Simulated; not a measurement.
**C₂H₈BBrGaN: single points with varied inputs**

How do the results and run time of C₂H₈BBrGaN respond when the settings are drawn wide?

The runs use an electronic-structure code, Gaussian basis; the settings change from run to run.

**1. The geometry**

The geometry comes from an earlier relaxation with PBE0-D4 in a triple-zeta def2 set; it is a stationary point, not always the lowest conformer.

14 atoms, charge 0, spin multiplicity 1.

Atoms are counted from 1 here; the program's logs count them from 0.

Bond lengths: C1–N2 1.440 Å, C1–H7 1.100 Å, C1–H8 1.100 Å, C1–H9 1.091 Å, N2–C3 1.440 Å, N2–Ga4 1.829 Å, C3–H10 1.091 Å, C3–H11 1.100 Å, C3–H12 1.100 Å, Ga4–B5 2.092 Å, Ga4–H13 1.567 Å, B5–Br6 1.906 Å, B5–H14 1.194 Å. Angles: N2–C1–H7 111.5°, N2–C1–H8 111.5°, N2–C1–H9 110.7°, H7–C1–H8 107.0°, H7–C1–H9 108.0°, H8–C1–H9 108.0°, C1–N2–C3 112.6°, C1–N2–Ga4 123.2°, C3–N2–Ga4 124.2°, N2–C3–H10 110.9°, N2–C3–H11 111.5°, N2–C3–H12 111.5°, H10–C3–H11 107.9°, H10–C3–H12 107.9°, H11–C3–H12 106.9°, N2–Ga4–B5 117.4°, N2–Ga4–H13 113.5°, B5–Ga4–H13 129.1° and more.

**2. revPBE/cc-pVTZ-DK**

Set apart from the defaults: charge -1, multiplicity 2, D3(BJ) with three-body dispersion, relativity set to none, the search for lower states set to off.

The input, in.yaml:

```yaml
crystal:
  periodic: [false, false, false]
  atoms:
    - {symbol: C, position_ang: [0.469235, -0.811348, 1.773739]}
    - {symbol: N, position_ang: [0.196038, -0.321550, 0.447458]}
    - {symbol: C, position_ang: [0.798181, -1.134711, -0.576853]}
    - {symbol: Ga, position_ang: [-0.807248, 1.172050, 0.117049]}
    - {symbol: B, position_ang: [-1.083934, 1.724641, -1.881434]}
    - {symbol: Br, position_ang: [-2.108292, 3.278313, -2.291967]}
    - {symbol: H, position_ang: [1.549665, -0.838144, 1.978217]}
    - {symbol: H, position_ang: [0.091256, -1.835217, 1.910476]}
    - {symbol: H, position_ang: [-0.001325, -0.174079, 2.524528]}
    - {symbol: H, position_ang: [0.574991, -0.739611, -1.569416]}
    - {symbol: H, position_ang: [0.432382, -2.171144, -0.534963]}
    - {symbol: H, position_ang: [1.891774, -1.176327, -0.467082]}
    - {symbol: H, position_ang: [-1.343407, 1.864655, 1.416177]}
    - {symbol: H, position_ang: [-0.659328, 1.162452, -2.845919]}
basis:
  gaussian: {orbitals: cc-pVTZ-DK}
total_charge: -1
magnetization: {spin_polarized: true, initial_magnetization: 1}
hamiltonian: {xc: {name: revPBE}, dispersion: d3bjatm, pseudopotentials: {relativity: none}}
scf: {lower_state_search: off}
output: {forces: true}
```

Launch:

```sh
$ dft run in.yaml --threads 2 --pin off --events-out ev --progress --plain --max-ram 32768MiB --backend cuda --devices 0, --max-vram 18GiB
```

Standard output:

```text
Functional definition: revPBE
  name "revPBE"
  cite "Zhang & Yang, Phys. Rev. Lett. 80, 890 (1998) doi:10.1103/PhysRevLett.80.890"
  cite "Perdew, Burke & Ernzerhof, Phys. Rev. Lett. 77, 3865 (1996) doi:10.1103/PhysRevLett.77.3865"
  parameter kappa = 1.245
  parameter beta = 0.06672455060314922
  exchange = pbe_x(kappa = kappa, mu = beta*pi^2/3)
  correlation = pbe_c(beta = beta)
these checks for a lower state are left out or cut short: stability, starts, cluster_reference, orbital_swaps, neighbouring_geometries, increment
1948 factors; their error is unknown
mean field evaluation 1: about -125898.3047 eV, gradient 5.1e1 eV
mean field evaluation 2: about -125866.4292 eV, gradient 9.1e1 eV
mean field evaluation 4: about -125909.6793 eV, gradient 9.2e0 eV
mean field evaluation 8: about -125910.0750 eV, gradient 2.7e-1 eV
mean field evaluation 16: about -125910.0417 eV, gradient 1.3e-3 eV
mean field -125910.04172741 eV, -4627.1086885908 hartree, gradient 5.8e-6 eV, S^2 0.753834; 0 other end points of the search recorded, 0 dependent functions left out
the calculation of the forces begins
reference -125910.04179296 eV, -4627.1086909995 hartree; 50, 49 occupied and 268, 269 virtual orbitals, 1948 factors
WARN: the results are in doubt because the basis set is contracted for relativity, which is off
Total energy: -125910.80733711 eV, -4627.1368242284 hartree
Atom 0 at     0.469235    -0.811348     1.773739 Å, force    -0.190166     0.301671    -0.377394 eV/Å
Atom 1 at     0.196038    -0.321550     0.447458 Å, force     0.534044    -0.844220     0.804384 eV/Å
Atom 2 at     0.798181    -1.134711    -0.576853 Å, force    -0.166606     0.240338     0.012235 eV/Å
Atom 3 at    -0.807248     1.172050     0.117049 Å, force    -0.247616     0.581318    -3.117982 eV/Å
Atom 4 at    -1.083934     1.724641    -1.881434 Å, force    -1.302349     1.827494     1.873566 eV/Å
Atom 5 at    -2.108292     3.278313    -2.291967 Å, force     0.955603    -1.433469    -0.060308 eV/Å
Atom 6 at     1.549665    -0.838144     1.978217 Å, force     0.460889    -0.073695     0.187198 eV/Å
Atom 7 at     0.091256    -1.835217     1.910476 Å, force    -0.110095    -0.463633     0.160700 eV/Å
Atom 8 at    -0.001325    -0.174079     2.524528 Å, force    -0.133053     0.187330     0.112831 eV/Å
Atom 9 at     0.574991    -0.739611    -1.569416 Å, force    -0.234546     0.350918    -0.111388 eV/Å
Atom 10 at     0.432382    -2.171144    -0.534963 Å, force    -0.098885    -0.438111     0.001393 eV/Å
Atom 11 at     1.891774    -1.176327    -0.467082 Å, force     0.443413    -0.067595     0.026823 eV/Å
Atom 12 at    -1.343407     1.864655     1.416177 Å, force    -0.120898     0.125797     0.782408 eV/Å
Atom 13 at    -0.659328     1.162452    -2.845919 Å, force     0.210266    -0.294141    -0.294465 eV/Å
Dipole moment:     0.164622    -0.257277     0.258605 e Å
In doubt: the basis set is contracted for relativity, which is off
Checks for a lower state left out: stability, starts, cluster_reference, orbital_swaps, neighbouring_geometries, increment
```

It took 6.5 s on 1 × H100 (card shared with other runs) with 2 threads of AMD EPYC 7R13, shared host; peak host memory 0.88 GiB.

Largest force 3.181 eV/Å, ⟨S²⟩ 0.754. The log holds a warning on this run.

**3. r2SCANh/cc-pVTZ**

Set apart from the defaults: unrestricted orbitals, atoms shaken by 0.15 Å.

The input, in.yaml:

```yaml
crystal:
  periodic: [false, false, false]
  atoms:
    - {symbol: C, position_ang: [0.665868, -0.705086, 1.553045]}
    - {symbol: N, position_ang: [0.300134, -0.435035, 0.611249]}
    - {symbol: C, position_ang: [0.653294, -1.017382, -0.564267]}
    - {symbol: Ga, position_ang: [-1.003217, 1.189233, -0.046515]}
    - {symbol: B, position_ang: [-1.203328, 1.693852, -1.646736]}
    - {symbol: Br, position_ang: [-2.232941, 3.339354, -2.120674]}
    - {symbol: H, position_ang: [1.521820, -1.023658, 1.867360]}
    - {symbol: H, position_ang: [0.275079, -1.749019, 1.974392]}
    - {symbol: H, position_ang: [-0.008479, -0.104058, 2.406819]}
    - {symbol: H, position_ang: [0.744213, -0.704669, -1.855096]}
    - {symbol: H, position_ang: [0.598596, -2.023808, -0.722329]}
    - {symbol: H, position_ang: [1.624214, -1.146838, -0.467286]}
    - {symbol: H, position_ang: [-1.089041, 2.055889, 1.630814]}
    - {symbol: H, position_ang: [-0.506452, 0.933789, -3.069044]}
basis:
  gaussian: {orbitals: cc-pVTZ}
magnetization: {spin_polarized: true, initial_magnetization: 0}
hamiltonian: {xc: {name: r2SCANh}}
output: {forces: true}
```

The command is unchanged.

Standard output:

```text
Functional definition: r2SCANh
  name "r2SCANh"
  cite "Bursch, Neugebauer, Ehlert & Grimme, J. Chem. Phys. 156, 134105 (2022) doi:10.1063/5.0086040"
  cite "Furness, Kaplan, Ning, Perdew & Sun, J. Phys. Chem. Lett. 11, 8208 (2020) doi:10.1021/acs.jpclett.0c02405"
  cite "Furness, Kaplan, Ning, Perdew & Sun, J. Phys. Chem. Lett. 11, 9248 (2020) doi:10.1021/acs.jpclett.0c03077"
  parent r2scan
  parameter a = 0.1
  parameter k0 = 0.174
  parameter k1 = 0.065
  parameter a1 = 4.9479
  exchange = (1 - a)*r2scan_x(k0 = k0, k1 = k1, a1 = a1) + a*exact_x
  correlation = r2scan_c
1948 factors; their error is unknown
mean field evaluation 1: about -126760.3157 eV, gradient 6.9e1 eV
mean field evaluation 2: about -126563.2314 eV, gradient 1.8e2 eV
mean field evaluation 4: about -126753.2301 eV, gradient 6.1e1 eV
mean field evaluation 8: about -126781.7981 eV, gradient 3.0e0 eV
mean field evaluation 16: about -126782.0142 eV, gradient 1.6e-2 eV
mean field evaluation 32: about -126782.2728 eV, gradient 8.9e-3 eV
mean field -126782.27277080 eV, -4659.1625882158 hartree, gradient 8.5e-5 eV, S^2 0.708549; 4 other end points of the search recorded, 0 dependent functions left out
the calculation of the forces begins
reference -126782.27278769 eV, -4659.1625888364 hartree; 49, 49 occupied and 269, 269 virtual orbitals, 1948 factors
Total energy: -126782.27278769 eV, -4659.1625888364 hartree
Atom 0 at     0.665868    -0.705086     1.553045 Å, force     3.088132    -6.610152    34.447896 eV/Å
Atom 1 at     0.300134    -0.435035     0.611249 Å, force   -15.206207    12.326867   -34.421308 eV/Å
Atom 2 at     0.653294    -1.017382    -0.564267 Å, force     0.966107     0.638562    -6.547605 eV/Å
Atom 3 at    -1.003217     1.189233    -0.046515 Å, force     1.636668    -1.738840    10.567271 eV/Å
Atom 4 at    -1.203328     1.693852    -1.646736 Å, force    -0.208135     1.739805   -11.094099 eV/Å
Atom 5 at    -2.232941     3.339354    -2.120674 Å, force     0.651463    -1.076724     0.337420 eV/Å
Atom 6 at     1.521820    -1.023658     1.867360 Å, force     6.544400    -1.111594     1.444205 eV/Å
Atom 7 at     0.275079    -1.749019     1.974392 Å, force    -0.587596    -0.698365    -0.024917 eV/Å
Atom 8 at    -0.008479    -0.104058     2.406819 Å, force     2.457377    -0.861889    -0.620939 eV/Å
Atom 9 at     0.744213    -0.704669    -1.855096 Å, force    -1.543081     0.530046     4.219260 eV/Å
Atom 10 at     0.598596    -2.023808    -0.722329 Å, force    -2.217083    -3.338432     0.412938 eV/Å
Atom 11 at     1.624214    -1.146838    -0.467286 Å, force     5.775777     0.036387     0.312660 eV/Å
Atom 12 at    -1.089041     2.055889     1.630814 Å, force     0.069881    -1.359243    -1.975959 eV/Å
Atom 13 at    -0.506452     0.933789    -3.069044 Å, force    -1.427703     1.523575     2.943177 eV/Å
Dipole moment:     0.593402    -0.951126     0.435872 e Å
```

Run time: 15 s. Hardware: 1 × H100 (card shared with other runs) with 2 threads of AMD EPYC 7R13, shared host; peak host memory 1.1 GiB.

Largest force 39.598 eV/Å, dipole 5.78 D, ⟨S²⟩ 0.709. The spin excess of 0.71 shows a contaminated determinant.

**4. B97M-V/cc-pVDZ**

Options: charge -1, multiplicity 2, a grid of angular degree 23.

The input, in.yaml:

```yaml
crystal:
  periodic: [false, false, false]
  atoms:
    - {symbol: C, position_ang: [0.469235, -0.811348, 1.773739]}
    - {symbol: N, position_ang: [0.196038, -0.321550, 0.447458]}
    - {symbol: C, position_ang: [0.798181, -1.134711, -0.576853]}
    - {symbol: Ga, position_ang: [-0.807248, 1.172050, 0.117049]}
    - {symbol: B, position_ang: [-1.083934, 1.724641, -1.881434]}
    - {symbol: Br, position_ang: [-2.108292, 3.278313, -2.291967]}
    - {symbol: H, position_ang: [1.549665, -0.838144, 1.978217]}
    - {symbol: H, position_ang: [0.091256, -1.835217, 1.910476]}
    - {symbol: H, position_ang: [-0.001325, -0.174079, 2.524528]}
    - {symbol: H, position_ang: [0.574991, -0.739611, -1.569416]}
    - {symbol: H, position_ang: [0.432382, -2.171144, -0.534963]}
    - {symbol: H, position_ang: [1.891774, -1.176327, -0.467082]}
    - {symbol: H, position_ang: [-1.343407, 1.864655, 1.416177]}
    - {symbol: H, position_ang: [-0.659328, 1.162452, -2.845919]}
basis:
  gaussian: {orbitals: cc-pVDZ, final_grid: {core_spheres: 8, valence_spheres: 7, degree: 23}}
total_charge: -1
magnetization: {spin_polarized: true, initial_magnetization: 1}
hamiltonian: {xc: {name: B97M-V}}
```

Launch:

```sh
$ dft run in.yaml --threads 2 --pin off --events-out ev --progress --plain --max-ram 32768MiB --backend cpu
```

Standard output:

```text
Functional definition: B97M-V
  name "B97M-V"
  cite "Mardirossian & Head-Gordon, J. Chem. Phys. 142, 074111 (2015) doi:10.1063/1.4907719"
  cite "Becke, J. Chem. Phys. 107, 8554 (1997) doi:10.1063/1.475007"
  cite "Vydrov & Van Voorhis, J. Chem. Phys. 133, 244103 (2010) doi:10.1063/1.3521275"
  # Of w^i u^j: cxij and so on, Table III.
  parameter cx00 = 1.000
  parameter cx01 = 1.308
  parameter cx02 = 1.901
  parameter cx10 = 0.416
  parameter cx11 = 3.070
  parameter css00 = 1.000
  parameter css02 = -1.855
  parameter css10 = -5.668
  parameter css32 = -20.497
  parameter css42 = -20.364
  parameter cos00 = 1.000
  parameter cos01 = 1.573
  parameter cos03 = -6.298
  parameter cos10 = 2.535
  parameter cos32 = -6.427
  parameter b = 6.0
  parameter c = 0.01
  gx(w, u) = cx00 + cx01*u + cx02*u^2 + (cx10 + cx11*u)*w
  gss(w, u) = css00 + css02*u^2 + css10*w + (css32*w^3 + css42*w^4)*u^2
  gos(w, u) = cos00 + cos01*u + cos03*u^3 + cos10*w + cos32*w^3*u^2
  exchange = spin_sum(e_x_unif_s*gx(b97_w, b97_u_x))
  correlation = spin_sum(e_c_pw_mod_same_spin*gss(b97_w, b97_u_same))
      + integral(e_c_pw_mod_opposite_spin*gos(b97_w_opposite, b97_u_opposite)) + vv10(b, c)
1914 factors; their error is unknown
mean field evaluation 1: about -126766.2112 eV, gradient 3.2e1 eV
mean field evaluation 2: about -126756.3861 eV, gradient 5.1e1 eV
mean field evaluation 4: about -126772.0842 eV, gradient 4.5e0 eV
mean field evaluation 8: about -126772.1292 eV, gradient 2.0e-1 eV
mean field evaluation 16: about -126772.1294 eV, gradient 6.6e-4 eV
mean field -126772.12940076 eV, -4658.7898262425 hartree, gradient 4.4e-5 eV, S^2 0.753979; 0 other end points of the search recorded, 0 dependent functions left out
reference -126772.12947166 eV, -4658.7898288477 hartree; 50, 49 occupied and 100, 101 virtual orbitals, 1914 factors
Total energy: -126772.12947166 eV, -4658.7898288477 hartree
```

It took 8 s on 2 threads of AMD EPYC 7R13, shared host.

⟨S²⟩ 0.754.

**5. B3LYP/def2-mTZVPP**

Set apart from the defaults: unrestricted orbitals.

in.yaml: that of step 4 with these lines changed.

```diff
@@ -18,5 +18,5 @@
 basis:
-  gaussian: {orbitals: cc-pVDZ, final_grid: {core_spheres: 8, valence_spheres: 7, degree: 23}}
-total_charge: -1
-magnetization: {spin_polarized: true, initial_magnetization: 1}
-hamiltonian: {xc: {name: B97M-V}}
+  gaussian: {orbitals: def2-mTZVPP}
+magnetization: {spin_polarized: true, initial_magnetization: 0}
+hamiltonian: {xc: {name: B3LYP}}
+output: {forces: true}
```

The command is unchanged.

Standard output:

```text
Functional definition: B3LYP
  name "B3LYP"
  cite "Stephens, Devlin, Chabalowski & Frisch, J. Phys. Chem. 98, 11623 (1994) doi:10.1021/j100096a001"
  cite "Becke, Phys. Rev. A 38, 3098 (1988) doi:10.1103/PhysRevA.38.3098"
  cite "Lee, Yang & Parr, Phys. Rev. B 37, 785 (1988) doi:10.1103/PhysRevB.37.785"
  cite "Vosko, Wilk & Nusair, Can. J. Phys. 58, 1200 (1980) doi:10.1139/p80-159"
  parameter a0 = 0.2
  parameter ax = 0.72
  parameter ac = 0.81
  exchange = (1 - a0 - ax)*slater_x + ax*b88_x + a0*exact_x
  correlation = (1 - ac)*vwn_rpa_c + ac*lyp_c
1779 factors; integrals over basis functions are off by at most 1.2e-3 eV
mean field evaluation 1: about -126786.6963 eV, gradient 5.4e1 eV
mean field evaluation 2: about -126733.6741 eV, gradient 1.1e2 eV
mean field evaluation 4: about -126798.8636 eV, gradient 7.7e0 eV
mean field evaluation 8: about -126799.1418 eV, gradient 2.6e-1 eV
mean field evaluation 16: about -126799.1421 eV, gradient 3.8e-5 eV
mean field -126799.14207824 eV, -4659.7825238297 hartree, gradient 3.8e-5 eV, S^2 0.000000; 0 other end points of the search recorded, 0 dependent functions left out
the calculation of the forces begins
reference -126799.14239458 eV, -4659.7825354550 hartree; 49, 49 occupied and 144, 144 virtual orbitals, 1779 factors
Total energy: -126799.14239458 eV, -4659.7825354550 hartree
Atom 0 at     0.469235    -0.811348     1.773739 Å, force     0.067516    -0.125543     0.365190 eV/Å
Atom 1 at     0.196038    -0.321550     0.447458 Å, force    -0.026482     0.038486     0.002765 eV/Å
Atom 2 at     0.798181    -1.134711    -0.576853 Å, force     0.163705    -0.220534    -0.283597 eV/Å
Atom 3 at    -0.807248     1.172050     0.117049 Å, force    -0.178062     0.260767     0.005540 eV/Å
Atom 4 at    -1.083934     1.724641    -1.881434 Å, force     0.173513    -0.249708    -0.123146 eV/Å
Atom 5 at    -2.108292     3.278313    -2.291967 Å, force    -0.182010     0.277790    -0.101834 eV/Å
Atom 6 at     1.549665    -0.838144     1.978217 Å, force    -0.001904    -0.000632     0.010215 eV/Å
Atom 7 at     0.091256    -1.835217     1.910476 Å, force     0.000419     0.001281     0.009998 eV/Å
Atom 8 at    -0.001325    -0.174079     2.524528 Å, force     0.009055    -0.013548     0.007169 eV/Å
Atom 9 at     0.574991    -0.739611    -1.569416 Å, force     0.013790    -0.020540     0.005140 eV/Å
Atom 10 at     0.432382    -2.171144    -0.534963 Å, force     0.002763    -0.000988    -0.009698 eV/Å
Atom 11 at     1.891774    -1.176327    -0.467082 Å, force     0.000925    -0.002032    -0.009797 eV/Å
Atom 12 at    -1.343407     1.864655     1.416177 Å, force     0.000165     0.000177     0.003395 eV/Å
Atom 13 at    -0.659328     1.162452    -2.845919 Å, force    -0.043394     0.055023     0.118660 eV/Å
Dipole moment:     0.199008    -0.297297     0.051878 e Å
```

It took 13 s on 2 threads of AMD EPYC 7R13, shared host; peak memory 0.89 GiB.

Largest force 0.395 eV/Å, dipole 1.74 D, ⟨S²⟩ 0.000.

**6. BLYP/STO-3G**

Set apart from the defaults: atoms shaken by 0.03 Å.

The input, in.yaml:

```yaml
crystal:
  periodic: [false, false, false]
  atoms:
    - {symbol: C, position_ang: [0.428672, -0.844493, 1.751660]}
    - {symbol: N, position_ang: [0.223628, -0.316711, 0.437667]}
    - {symbol: C, position_ang: [0.761534, -1.160282, -0.592434]}
    - {symbol: Ga, position_ang: [-0.849303, 1.180949, 0.108169]}
    - {symbol: B, position_ang: [-1.136559, 1.747812, -1.880244]}
    - {symbol: Br, position_ang: [-2.100112, 3.303530, -2.231686]}
    - {symbol: H, position_ang: [1.530745, -0.866299, 2.010817]}
    - {symbol: H, position_ang: [0.097625, -1.845173, 1.906981]}
    - {symbol: H, position_ang: [-0.010998, -0.189109, 2.507421]}
    - {symbol: H, position_ang: [0.529211, -0.718466, -1.541518]}
    - {symbol: H, position_ang: [0.413635, -2.193420, -0.510309]}
    - {symbol: H, position_ang: [1.917637, -1.184604, -0.428292]}
    - {symbol: H, position_ang: [-1.325475, 1.840225, 1.439011]}
    - {symbol: H, position_ang: [-0.668696, 1.172857, -2.850922]}
basis:
  gaussian: {orbitals: STO-3G}
hamiltonian: {xc: {name: BLYP}}
```

The command is unchanged.

Standard output:

```text
Functional definition: BLYP
  name "BLYP"
  cite "Becke, Phys. Rev. A 38, 3098 (1988) doi:10.1103/PhysRevA.38.3098"
  cite "Lee, Yang & Parr, Phys. Rev. B 37, 785 (1988) doi:10.1103/PhysRevB.37.785"
  parameter beta = 0.0042
  parameter a = 0.04918
  parameter b = 0.132
  parameter c = 0.2533
  parameter d = 0.349
  exchange = b88_x(beta = beta)
  correlation = lyp_c(a = a, b = b, c = c, d = d)
753 factors; integrals over basis functions are off by at most 8.7e-5 eV
mean field evaluation 1: about -124200.3022 eV, gradient 3.2e2 eV
mean field evaluation 2: about -124829.6741 eV, gradient 1.3e2 eV
mean field evaluation 4: about -123747.5488 eV, gradient 3.9e2 eV
mean field evaluation 8: about -125295.1112 eV, gradient 9.3e1 eV
mean field evaluation 16: about -125352.9808 eV, gradient 1.1e1 eV
mean field evaluation 32: about -125352.1183 eV, gradient 2.5e0 eV
mean field -125353.25778834 eV, -4606.6472562317 hartree, gradient 2.3e-5 eV, S^2 0.000000; 4 other end points of the search recorded, 0 dependent functions left out
reference -125353.25810156 eV, -4606.6472677424 hartree; 49, 49 occupied and 15, 15 virtual orbitals, 753 factors
Total energy: -125353.25810156 eV, -4606.6472677424 hartree
```

It took 3 s on 2 threads of AMD EPYC 7R13, shared host.

[end of part 1 of 2]
